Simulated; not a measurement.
# Ti2O: a relaxation, part 2 of 3

Aim: relax the cell and atoms of Ti2O.

DFT r2SCAN+U, scalar-relativistic, plane waves, PAW. Earlier steps stand in the parts before.

**3. Rough relaxation on the coarse mesh**

input.yaml reads:

```yaml
crystal:
  lattice:
    - [2.9193980238, 0.0, 0.0]
    - [-1.4596990119, 2.5282728524, 0.0]
    - [0.0, 0.0, 4.713]
  atoms:
    - { symbol: Ti, position: [0.6666666667, 0.3333333333, 0.27874], spin: 0.07 }
    - { symbol: Ti, position: [0.3333333333, 0.6666666667, 0.72126], spin: 0.07 }
    - { symbol: O, position: [0.0, 0.0, 0.0] }
basis:
  ecutwfc: 500
kpoints:
  mp_grid: { grid: [6, 6, 4] }
hamiltonian:
  xc: r2scan
  hubbard: { sites: [{ species: Ti, l: d, u_eff: 4.0 }] }
scf:
  occupations: { method: gaussian, width: 0.1 }
output:
  forces: true
  stress: true
  eigenvalues: true
  populations: true
magnetization:
  spin_polarized: true
relax:
  adjacent_minimum: "off"
  f_tol: 0.05
  max_steps: 80
  cell: { stress_tol: 0.5 }
```

The run is started by

```console
$ dft run input.yaml --threads 1 --pin off --max-ram 2560MiB --backend cpu --events-out ev --progress --plain --runs-dir out
```

Output:

```text
Warning: RAYON_NUM_THREADS=1 ignored (pool sized by the plan → 1); use --threads N
Ti: projections on atomic orbitals take those of the free atom [Ne] 3s2 3p6 3d2 4s2, of charge +0.00 (hamiltonian.pseudopotentials.projection_atoms); the dataset's partial waves leave at most 4.1e-7 of an orbital's norm unspanned inside its sphere
O: projections on atomic orbitals take those of the free atom [He] 2s2 2p4, of charge +0.00 (hamiltonian.pseudopotentials.projection_atoms); the dataset's partial waves leave at most 1.9e-8 of an orbital's norm unspanned inside its sphere
Engine: dft, x86_64-unknown-linux-gnu
Pseudopotentials: kind: paw
Pseudopotential: Ti, paw, valence charge 12, recommended cutoff 500 eV (meta_gga), Ti.paw
Pseudopotential: O, paw, valence charge 6, recommended cutoff 500 eV (meta_gga), O.paw
Functional definition: r2SCAN
  parameter k0 = 0.174
  parameter k1 = 0.065
  parameter a1 = 4.9479
  exchange = r2scan_x(k0 = k0, k1 = k1, a1 = a1)
  correlation = r2scan_c
Crystal: 3 atoms, lattice volume = 34.787 Å³
Basis set: ecut = 500 eV, 881 PW (Γ), exchange–correlation on 96×96×144 points (64 copies of the dense FFT grid, shifted against one another)
Bands: 20, of which v1, the nominal top of the filled ones, is band 15 counted from 1 (14 counted from 0)
Symmetry: 12 space group operations
Space group: P-3m1 (ITA 164), of the structure as read, at distance tolerance 3.3e-5 Å
Magnetic group: BNS 164.85 (UNI 1315), of the structure as read, at distance tolerance 3.3e-5 Å
k-points: 24 of 144
Non-local potential: Ti, projectors of the file, l = 0: 3, l = 1: 2, l = 2: 3, l = 3: 1
Non-local potential: O, projectors of the file, l = 0: 2, l = 1: 2, l = 2: 1
PAW form: soft (Blöchl's): semilocal exchange-correlation on the pseudo side does not see the compensation charge
PAW frozen core: Ti, regenerated for the run's functional (the file was generated under x = pbe(κ = 0.804, μ = 0.2195149727645171), c = pbe(β = 0.06672455060314922))
PAW frozen core: O, regenerated for the run's functional (the file was generated under x = pbe(κ = 0.804, μ = 0.2195149727645171), c = pbe(β = 0.06672455060314922))
PAW one-centre angular grid: Ti, 590 points (default); XC on 160 Gauss nodes
PAW one-centre angular grid: O, 302 points (default); XC on 160 Gauss nodes
Initial density: superposition of atomic densities (chi_scale 0.1, normalization cell, long waves kept (reshape's long-wave potential 0.13 eV rms))
Starting moments: Σ|m| = 0.14 μB on 2 of 3 sites
Initial wavefunctions: pseudopotential atomic-orbital guess
Functional: x = r2scan, c = r2scan; τ floored in thin density (d = 2e-4 eV/Å³)
SCF iter   1: F=—  HF=-5575.319011 eV  |F-HF|=—  |Δ(HF+E_count)|=         —  Δρ=6.85e-2 (↑6.85e-2 ↓6.71e-2)  dr2=1.47e1  dr2_τ=3.45e-2  dr2_m=2.24e-3  M=0.033 μB ∫|m|=0.057 μB  β_m=0.30  ethr=3.10e-3  ⟨swp⟩=4.6  Hψ=3832  notcnv=0
preconditioner: auto → none  [metal: Δε(μ)=0.040 eV  Ē_g=8.028 eV  σ=0.100 eV  W_gap=0.22  n_scr=8 (ndim 8)  ℏωp=23.6 eV  f_vac=0.000  D(μ)=0.62/eV (n_scr^D=2)  sad-step TF]
SCF iter   2: F=—  HF=-5573.790477 eV  |F-HF|=—  |Δ(HF+E_count)|=    1.53e0  Δρ=3.77e-2 (↑3.77e-2 ↓3.68e-2)  dr2=6.82e0  dr2_τ=1.72e-2  dr2_m=1.65e-3  M=0.019 μB ∫|m|=0.041 μB  β_m=0.30  ethr=3.10e-3  ⟨swp⟩=2.0  Hψ=1889  notcnv=0  defer=27  κ⁻¹=1.0e0(r=1)
SCF iter   3: F=—  HF=-5572.480453 eV  |F-HF|=—  |Δ(HF+E_count)|=    1.31e0  Δρ=1.57e-2 (↑1.53e-2 ↓1.57e-2)  dr2=5.84e-1  dr2_τ=1.65e-2  dr2_m=6.32e-4  M=0.029 μB ∫|m|=0.042 μB  β_m=0.30  ethr=3.10e-3  ⟨swp⟩=3.6  Hψ=2234  notcnv=0  defer=27  κ⁻¹=8.5e-2(r=2)
SCF iter   4: F=—  HF=-5572.472041 eV  |F-HF|=—  |Δ(HF+E_count)|=   8.41e-3  Δρ=9.18e-3 (↑8.96e-3 ↓9.18e-3)  dr2=6.01e-2  dr2_τ=2.23e-3  dr2_m=2.07e-4  M=0.039 μB ∫|m|=0.048 μB  β_m=0.30  ethr=1.95e-3  ⟨swp⟩=2.1  Hψ=1713  notcnv=0  defer=26  κ⁻¹=5.9e-3(r=3)
SCF iter   5: F=—  HF=-5572.498808 eV  |F-HF|=—  |Δ(HF+E_count)|=   2.68e-2  Δρ=2.84e-3 (↑2.84e-3 ↓2.49e-3)  dr2=4.49e-3  dr2_τ=2.61e-4  dr2_m=1.37e-4  M=0.037 μB ∫|m|=0.045 μB  β_m=0.30  ethr=2.00e-4  ⟨swp⟩=2.1  Hψ=1660  notcnv=0  defer=26  κ⁻¹=1.5e-4(r=4)
SCF iter   6: F=—  HF=-5572.515252 eV  |F-HF|=—  |Δ(HF+E_count)|=   1.64e-2  Δρ=1.31e-3 (↑1.13e-3 ↓1.31e-3)  dr2=1.18e-3  dr2_τ=1.77e-5  dr2_m=8.67e-5  M=0.036 μB ∫|m|=0.042 μB  β_m=1.00  ethr=1.50e-5  ⟨swp⟩=2.0  Hψ=1558  notcnv=0  defer=26
Mixer restart at iter 6: flushing history
spin-set hold released at iteration 6 (site moments contracting): the magnetisation degrees of freedom join the quasi-Newton model from the next iteration; the mixer history was flushed
SCF iter   7: F=—  HF=-5572.522222 eV  |F-HF|=—  |Δ(HF+E_count)|=   6.97e-3  Δρ=9.11e-4 (↑9.11e-4 ↓8.99e-4)  dr2=4.05e-4  dr2_τ=9.09e-6  dr2_m=5.31e-6  M=0.034 μB ∫|m|=0.039 μB  β_m=0.30  ethr=3.92e-6  ⟨swp⟩=2.0  Hψ=1137  notcnv=0  defer=26  κ⁻¹=1.0e0(r=1)
SCF iter   8: F=—  HF=-5572.531518 eV  |F-HF|=—  |Δ(HF+E_count)|=   9.30e-3  Δρ=9.72e-4 (↑7.66e-4 ↓9.72e-4)  dr2=1.59e-4  dr2_τ=4.76e-6  dr2_m=1.05e-4  M=0.029 μB ∫|m|=0.033 μB  β_m=0.30  ethr=1.35e-6  ⟨swp⟩=2.7  Hψ=1655  notcnv=0  defer=26  κ⁻¹=2.1e-2(r=2)
SCF iter   9: F=—  HF=-5572.532419 eV  |F-HF|=—  |Δ(HF+E_count)|=   9.02e-4  Δρ=7.15e-4 (↑6.36e-4 ↓7.15e-4)  dr2=8.25e-5  dr2_τ=2.16e-6  dr2_m=6.80e-5  M=0.028 μB ∫|m|=0.033 μB  β_m=0.92  ethr=5.30e-7  ⟨swp⟩=2.0  Hψ=1397  notcnv=0  defer=26  κ⁻¹=1.1e-2(r=3)
SCF iter  10: F=—  HF=-5572.532877 eV  |F-HF|=—  |Δ(HF+E_count)|=   4.58e-4  Δρ=2.98e-4 (↑2.98e-4 ↓2.66e-4)  dr2=3.25e-5  dr2_τ=6.59e-7  dr2_m=1.19e-6  M=0.030 μB ∫|m|=0.034 μB  β_m=1.00  ethr=2.75e-7  ⟨swp⟩=2.6  Hψ=1598  notcnv=0  defer=26  κ⁻¹=4.4e-3(r=4)
SCF iter  11: F=—  HF=-5572.532993 eV  |F-HF|=—  |Δ(HF+E_count)|=   1.16e-4  Δρ=1.70e-4 (↑1.70e-4 ↓1.14e-4)  dr2=1.08e-5  dr2_τ=8.05e-8  dr2_m=3.14e-7  M=0.031 μB ∫|m|=0.035 μB  β_m=1.00  ethr=1.08e-7  ⟨swp⟩=2.9  Hψ=1765  notcnv=0  defer=26  κ⁻¹=1.3e-3(r=5)
SCF iter  12: F=—  HF=-5572.533045 eV  |F-HF|=—  |Δ(HF+E_count)|=   5.17e-5  Δρ=8.20e-5 (↑8.20e-5 ↓5.66e-5)  dr2=2.93e-6  dr2_τ=3.42e-8  dr2_m=5.02e-7  M=0.033 μB ∫|m|=0.037 μB  β_m=1.00  ethr=3.61e-8  ⟨swp⟩=2.2  Hψ=1679  notcnv=0  defer=26  κ⁻¹=1.3e-4(r=6)
SCF iter  13: F=—  HF=-5572.533065 eV  |F-HF|=—  |Δ(HF+E_count)|=   2.00e-5  Δρ=6.05e-5 (↑6.05e-5 ↓4.20e-5)  dr2=6.67e-7  dr2_τ=3.21e-8  dr2_m=6.07e-7  M=0.036 μB ∫|m|=0.040 μB  β_m=1.00  ethr=9.77e-9  ⟨swp⟩=2.1  Hψ=1668  notcnv=0  defer=26  κ⁻¹=3.7e-5(r=7)
SCF iter  14: F=—  HF=-5572.533084 eV  |F-HF|=—  |Δ(HF+E_count)|=   1.87e-5  Δρ=5.23e-5 (↑5.23e-5 ↓3.81e-5)  dr2=1.69e-7  dr2_τ=2.71e-8  dr2_m=5.98e-7  M=0.038 μB ∫|m|=0.042 μB  β_m=1.00  ethr=2.22e-9  ⟨swp⟩=2.8  Hψ=1735  notcnv=0  defer=26  κ⁻¹=5.4e-6(r=8)
SCF iter  15: F=—  HF=-5572.533067 eV  |F-HF|=—  |Δ(HF+E_count)|=   1.69e-5  Δρ=5.07e-5 (↑5.07e-5 ↓3.63e-5)  dr2=2.52e-7  dr2_τ=2.58e-8  dr2_m=5.16e-7  M=0.036 μB ∫|m|=0.040 μB  β_m=1.00  ethr=3.33e-10  ⟨swp⟩=8.4  Hψ=4737  notcnv=0  κ⁻¹=1.1e-6(r=8)
SCF iter  16: F=—  HF=-5572.532995 eV  |F-HF|=—  |Δ(HF+E_count)|=   7.21e-5  Δρ=3.92e-5 (↑3.92e-5 ↓2.63e-5)  dr2=4.74e-7  dr2_τ=1.21e-8  dr2_m=1.25e-7  M=0.021 μB ∫|m|=0.023 μB  β_m=1.00  ethr=5.64e-10  ⟨swp⟩=3.2  Hψ=2484  notcnv=0  κ⁻¹=3.4e-5(r=8)
SCF iter  17: F=—  HF=-5572.532983 eV  |F-HF|=—  |Δ(HF+E_count)|=   1.17e-5  Δρ=2.76e-5 (↑2.76e-5 ↓2.21e-5)  dr2=1.47e-7  dr2_τ=7.89e-9  dr2_m=9.62e-8  M=0.013 μB ∫|m|=0.016 μB  β_m=1.00  ethr=5.64e-10  ⟨swp⟩=3.1  Hψ=2044  notcnv=0  κ⁻¹=4.3e-5(r=8)
SCF iter  18: F=—  HF=-5572.532981 eV  |F-HF|=—  |Δ(HF+E_count)|=   1.83e-6  Δρ=2.12e-5 (↑2.12e-5 ↓1.40e-5)  dr2=5.69e-8  dr2_τ=3.65e-9  dr2_m=6.07e-8  M=0.009 μB ∫|m|=0.014 μB  β_m=1.00  ethr=3.33e-10  ⟨swp⟩=6.3  Hψ=4220  notcnv=0  κ⁻¹=6.6e-5(r=8)
SCF iter  19: F=—  HF=-5572.532987 eV  |F-HF|=—  |Δ(HF+E_count)|=   5.86e-6  Δρ=2.00e-5 (↑1.01e-5 ↓2.00e-5)  dr2=1.20e-7  dr2_τ=3.60e-9  dr2_m=3.20e-8  M=0.008 μB ∫|m|=0.010 μB  β_m=1.00  ethr=1.90e-10  ⟨swp⟩=5.6  Hψ=4087  notcnv=0  κ⁻¹=2.8e-4(r=8)
SCF iter  20: F=—  HF=-5572.532988 eV  |F-HF|=—  |Δ(HF+E_count)|=   9.28e-7  Δρ=1.30e-5 (↑1.21e-5 ↓1.30e-5)  dr2=3.28e-8  dr2_τ=2.47e-9  dr2_m=3.06e-8  M=0.005 μB ∫|m|=0.009 μB  β_m=1.00  ethr=1.90e-10  ⟨swp⟩=2.6  Hψ=3429  notcnv=0  κ⁻¹=1.4e-3(r=8)
SCF iter  21: F=—  HF=-5572.532991 eV  |F-HF|=—  |Δ(HF+E_count)|=   3.08e-6  Δρ=1.48e-5 (↑9.56e-6 ↓1.48e-5)  dr2=5.00e-8  dr2_τ=1.59e-9  dr2_m=1.24e-8  M=0.004 μB ∫|m|=0.006 μB  β_m=1.00  ethr=1.09e-10  ⟨swp⟩=5.2  Hψ=3870  notcnv=0  κ⁻¹=3.4e-3(r=8)
iter 22 did not close the SCF: its close was put off for a magnetic moment that had not settled (scf_convergence_deferred on its scf_iter line)
SCF iter  22: F=-5572.532994 eV  HF=-5572.532993 eV  |F-HF|=6.61e-8  |Δ(HF+E_count)|=   2.61e-6  Δρ=7.04e-6 (↑5.67e-6 ↓7.04e-6)  dr2=1.46e-8  dr2_τ=5.40e-10  dr2_m=2.89e-9  M=0.002 μB ∫|m|=0.002 μB  β_m=1.00  ethr=1.09e-10  ⟨swp⟩=5.7  Hψ=4137  notcnv=0  κ⁻¹=2.5e-3(r=8)
iter 23 did not close the SCF: its close was put off for a magnetic moment that had not settled (scf_convergence_deferred on its scf_iter line)
SCF iter  23: F=-5572.532994 eV  HF=-5572.532994 eV  |F-HF|=1.06e-8  |Δ(HF+E_count)|=   1.26e-7  Δρ=4.76e-6 (↑3.91e-6 ↓4.76e-6)  dr2=8.67e-9  dr2_τ=2.65e-10  dr2_m=4.86e-10  M=0.000 μB ∫|m|=0.000 μB  β_m=1.00  ethr=4.87e-11  ⟨swp⟩=1.9  Hψ=3243  notcnv=0  κ⁻¹=1.2e-3(r=8)
iter 24 did not close the SCF: its close was put off for a magnetic moment that had not settled (scf_convergence_deferred on its scf_iter line)
SCF iter  24: F=-5572.532994 eV  HF=-5572.532994 eV  |F-HF|=4.07e-9  |Δ(HF+E_count)|=   2.11e-8  Δρ=1.97e-6 (↑1.46e-6 ↓1.97e-6)  dr2=1.39e-9  dr2_τ=5.40e-11  dr2_m=2.40e-10  M=0.000 μB ∫|m|=0.000 μB  β_m=1.00  ethr=2.89e-11  ⟨swp⟩=1.8  Hψ=2949  notcnv=0  κ⁻¹=1.3e-3(r=8)
SCF iter  25: F=-5572.532994 eV  HF=-5572.532994 eV  |F-HF|=1.17e-9  |Δ(HF+E_count)|=   1.73e-9  Δρ=4.97e-7 (↑3.93e-7 ↓4.97e-7)  dr2=7.07e-11  dr2_τ=4.21e-12  dr2_m=2.94e-11  M=0.000 μB ∫|m|=0.000 μB  ethr=4.63e-12  ⟨swp⟩=1.0  Hψ=2825  notcnv=0
WARN: the starting moments were not kept: the SCF closed with an absolute magnetisation of 1.2e-4 μB, where they sum to 0.14 μB in size (2 sites). That is at most 0.1 of that sum. Measured as dr2_m measures the in/out step, that magnetisation stands 4.1e-9 eV from none, at or under the dr2_threshold of 1.0e-7 eV: it is no larger than a step whose dr2_m would equal this threshold. The system may hold no moment; this SCF shows only that its start led to no more than that. To try another start: raise the starting moments (crystal.atoms[].spin, magnetization.per_species, magnetization.initial_magnetization, or on a non-collinear deck that types none of these the spinor_matrix: blocks that start its atoms; where the total moment is fixed, keep their sum and leave initial_magnetization as it is; typed ones take the place of any that the run laid by itself, positive ones on a crystal's lanthanoids without a Hubbard term where scf.initial_density.shell_occupations: [] is typed) or, if the notice of its spin-set hold's release reads "site moments contracting" or "site moments show no strong build", lengthen the hold (scf.mixing.spin_hold: { on: { confirm: 4 } }). Each may lead to a state that holds a moment. A second SCF, from the converged charge density, with the starting moments and any scf.initial_density.shell_occupations laid on it anew, would have followed, and was not run: the deck does not ask for one (magnetization.retry_lost_moments is false, the default). To let it run, set magnetization.retry_lost_moments: true and run the deck again, where that key's refused combinations let it; where memory then withholds it, that run's warning says so.
SCF 1 converged in 25 iterations: F = -5572.532994 eV  dr2 = 7.07e-11
relax step   1: F+E_penalty+E_count = -5572.53299364 eV  Δ(F+E_penalty+E_count) = +0.000e0 eV  max|allowed force component| = 7.943e-1 eV/Å  Δτ_max = 0.0000 Å  P = +14.808 GPa  Ω = 34.787 Å³  (25 SCF iters, dr2 threshold 1.00e-7 eV, accepted)
[... 34 lines left out ...]
relax step   2: F+E_penalty+E_count = -5572.66564606 eV  Δ(F+E_penalty+E_count) = -1.327e-1 eV  max|allowed force component| = 4.047e-1 eV/Å  Δτ_max = 0.0648 Å  P = -1.583 GPa  Ω = 37.799 Å³  energy of the carried Pulay correction = -2.089e-3 eV  (19 SCF iters, dr2 threshold 3.00e-7 eV, accepted)
[... 23 lines left out ...]
relax step   3: F+E_penalty+E_count = -5572.68084456 eV  Δ(F+E_penalty+E_count) = -1.520e-2 eV  max|allowed force component| = 1.449e-1 eV/Å  Δτ_max = 0.0162 Å  P = -0.009 GPa  Ω = 37.380 Å³  energy of the carried Pulay correction = -1.809e-3 eV  (13 SCF iters, dr2 threshold 3.00e-7 eV, accepted)
[... 24 lines left out ...]
relax step   4: F+E_penalty+E_count = -5572.68254029 eV  Δ(F+E_penalty+E_count) = -1.696e-3 eV  max|allowed force component| = 2.273e-2 eV/Å  Δτ_max = 0.0096 Å  P = -0.109 GPa  Ω = 37.365 Å³  energy of the carried Pulay correction = -1.798e-3 eV  (13 SCF iters, dr2 threshold 3.00e-7 eV, accepted)
[... 21 lines left out ...]
relax step   5: F+E_penalty+E_count = -5572.68442557 eV  Δ(F+E_penalty+E_count) = -1.885e-3 eV  max|allowed force component| = 2.207e-2 eV/Å  Δτ_max = 0.0000 Å  P = -0.102 GPa  Ω = 37.365 Å³  stress off target by 1.65e-1 GPa  SCF on the basis re-selected at this cell (its energy is not comparable with the rows above)  (10 SCF iters)
basis re-selected at this cell: Δ(F+E_penalty+E_count) = -1.885e-3 eV, ΔP = +0.008 GPa vs the last step (what re-selecting the basis moved, of the pressure what is left beyond the Pulay correction that the steps carried, after the strain that the cell walked since its last selection, with what the two solves' SCF thresholds leave and, on support functions, any second-order correction that the steps lacked; it is no measure of the basis error at this ecutwfc). This SCF's stress stands 1.65e-1 GPa from its target on what of the cell is left free (relax.cell.stress_tol is 5.00e-1 GPa) and its largest allowed force component is 2.21e-2 eV/Å (relax.f_tol is 5.00e-2 eV/Å): within both
SCF converged after 10 iterations
Stability not checked: this state was not tested for a lower state beside it, because the mixer in use, unlike msr1, does not test its closes by its own steps (another_mixer; see scf.mixing.algorithm and scf.lower_state_search)
Magnetization: 0.0000 μB (15.0000 up, 15.0000 down)
Absolute magnetization: 0.0000 μB (∫|ρ↑−ρ↓|, with the PAW one-centre terms)
Spin contamination: 0.0000 ħ² per cell (⟨S²⟩ above its minimum at these occupations)
Per-site moments (μB) at R_I (Å): [(2.2001442443400455e-6, 0.8933788903644668), (2.2001442442997547e-6, 0.8933788903644667), (3.8839895269501967e-7, 0.8933788903644667)]
Free energy (F): -5572.684426 eV
Harris-Foulkes:  -5572.684426 eV  (|F-HF|=4.10e-10)
Internal energy: -5572.674479 eV  (E = F + TS)
E sigma→0 (E₀):  -5572.679453 eV
Entropy (-TS):   -0.009946 eV (-3.315 meV/atom)
Fermi energy:    15.632635 eV
--- Per-component energies (eV) ---
  E_band       = -302.897894
  E_kinetic    = 722.307111
  E_local      = -1771.878840  (includes V_loc(G=0)·N_el)
  E_nonlocal   = 59.614364
  E_hartree    = 712.828244
  E_xc         = -261.081925
  E_vxc        = -373.314342  (∫ρ·V_xc dr)
  E_hubbard    = 7.850832  (on-site DFT+U / exact-exchange correction)
  E_vhub       = 4.682088  (the Hubbard potential's part of the band-sum identity)
  E_paw        = -2272.077180  (= ΣΔE_a)
  E_vpaw       = -394.702731  (= ΣTr[D̂ρ^β])
  E_aug_tail   = 0.001281  (compensation charges beyond the density's cutoff)
  E_vtau       = 24.736751  (kinetic-family band-sum trace: ∫τ·v_τ [+ j·A + Jᵃ·Aᵃ] dr)
  E_ewald      = -2769.699512
  E_core_change = -0.538855  (= ΣΔE_core)
  E_smearing   = -0.009946  (= −TS)
  E_closure    = 0.000000  (closes the sum)
  Σ components = -5572.684426   (vs F -5572.684426, Δ=0.00e0)
--- Forces (eV/Å), atoms counted from 1 ---
  atom   1  Ti     0.00000000    -0.00000000     0.02207122
  atom   2  Ti    -0.00000000     0.00000000    -0.02207122
  atom   3  O     -0.00000000    -0.00000000     0.00000000
  max |Σ_I F_I| component: 9.25e-18 eV/Å
--- Stress (GPa, compression-positive) ---
       -0.165209      -0.000000       0.000000
        0.000000      -0.165209       0.000000
        0.000000       0.000000       0.025610
  P = ⅓ Tr σ = -0.1016 GPa (-1.016 kbar)
--- Band table (eV; the first three rows and the last of 48) ---
  k-point 0 ↑: bands = ["-45.0686", "-44.9495", "-20.5661", "-19.9975", "-19.9975", "-19.9222", "-19.9222", "-19.9165", "-7.0646", "7.3640", "9.2388", "9.2388", "10.7391", "14.8812", "15.4592", "16.1874", "16.1874", "16.7161", "16.7161", "17.2535"]
  k-point 1 ↑: bands = ["-45.0569", "-44.9634", "-20.4795", "-20.0108", "-19.9921", "-19.9921", "-19.9275", "-19.9275", "-7.0403", "7.0569", "9.2132", "9.2132", "11.5221", "14.2461", "15.9943", "16.0238", "16.0238", "16.9761", "16.9761", "17.5757"]
  k-point 2 ↑: bands = ["-45.0399", "-44.9827", "-20.3154", "-20.1824", "-19.9857", "-19.9857", "-19.9339", "-19.9339", "-7.0158", "6.8079", "9.1881", "9.1881", "12.7558", "13.3376", "15.8774", "15.8774", "16.3610", "17.4070", "17.4070", "17.8966"]
  k-point 23 ↓: bands = ["-44.9327", "-44.9327", "-20.3805", "-20.3805", "-20.3099", "-20.2727", "-20.0064", "-20.0064", "-6.4464", "7.5385", "7.5385", "8.2099", "14.4007", "14.5446", "14.5446", "16.7901", "16.7901", "17.1499", "18.2769", "18.2769"]
Occupation matrices written to <dir>
--- Relaxed structure (4 steps of the walk, 4 accepted, 1 SCFs on fresh bases) ---
  F+E_penalty+E_count = -5572.68442557 eV   max|allowed force component| = 2.207e-2 eV/Å   (the final SCF, on the basis selected at the relaxed cell)
  cell:  # Å, volume = 37.3648 Å³
    - [2.9688829922499207, -2.2821531032458812e-33, 2.079002188372874e-17]
    - [-1.4844414961249603, 2.5711280921519903, -1.0395010941864368e-17]
    - [3.356286889920949e-17, 1.4829679201032899e-33, 4.894918687562172]
  atoms:
    - { symbol: Ti, position: [0.6666666666666666, 0.3333333333333333, 0.27044460717421115] }
    - { symbol: Ti, position: [0.3333333333333333, 0.6666666666666666, 0.7295553928257891] }
    - { symbol: O, position: [1.6084519991499284e-34, 2.115992107430251e-35, 2.4538135313343337e-19] }
--- Löwdin populations: 3 sites ---
  site symbol       q [e]    m [muB]
     0     Ti     11.4284     0.0000
     1     Ti     11.4284     0.0000
     2      O      6.8481     0.0000
  spilling = 0.009839 (of n_electrons = 30.000000)
```

Wall time 34 s (1 thread of Intel Xeon Platinum 8559C (Emerald Rapids), shared host); peak memory 0.54 GiB.

The steps of the relaxation:

| step | E - E(step 1) (eV/cell) | largest force component (eV/Å) | pressure (GPa) | volume (Å³) |
| --- | --- | --- | --- | --- |
| 1 | 0.0000 | 0.7943 | 14.81 | 34.79 |
| 2 | -0.1327 | 0.4047 | -1.58 | 37.80 |
| 3 | -0.1479 | 0.1449 | -0.01 | 37.38 |
| 4 | -0.1495 | 0.0227 | -0.11 | 37.36 |
| 5 | -0.1514 | 0.0221 | -0.10 | 37.36 |

Step 1 is the start. Step 5 repeats the geometry before it on a plane-wave basis chosen anew for that cell, so its energy need not be comparable with the rows above.

|  | before | after | change |
| --- | --- | --- | --- |
| a (Å) | 2.919 | 2.969 | +1.7 % |
| b (Å) | 2.919 | 2.969 | +1.7 % |
| c (Å) | 4.713 | 4.895 | +3.9 % |
| volume (Å³/atom) | 11.60 | 12.45 | +7.4 % |
| shortest distance (Å) | 2.137 | 2.166 | +1.3 % |
| space group (0.01 Å) | P-3m1 | P-3m1 | same |

Forces and stress were held to the start's 12 operations: a distortion of lower symmetry was not tested.

Per atom:

```
atom  Löwdin electrons
 Ti1             11.43
 Ti2             11.43
  O3              6.85
```

The Löwdin counts miss 0.30 of the 30 electrons, which the atomic orbitals do not span, so they are no charges.

(Continued in part 3 of 3.)
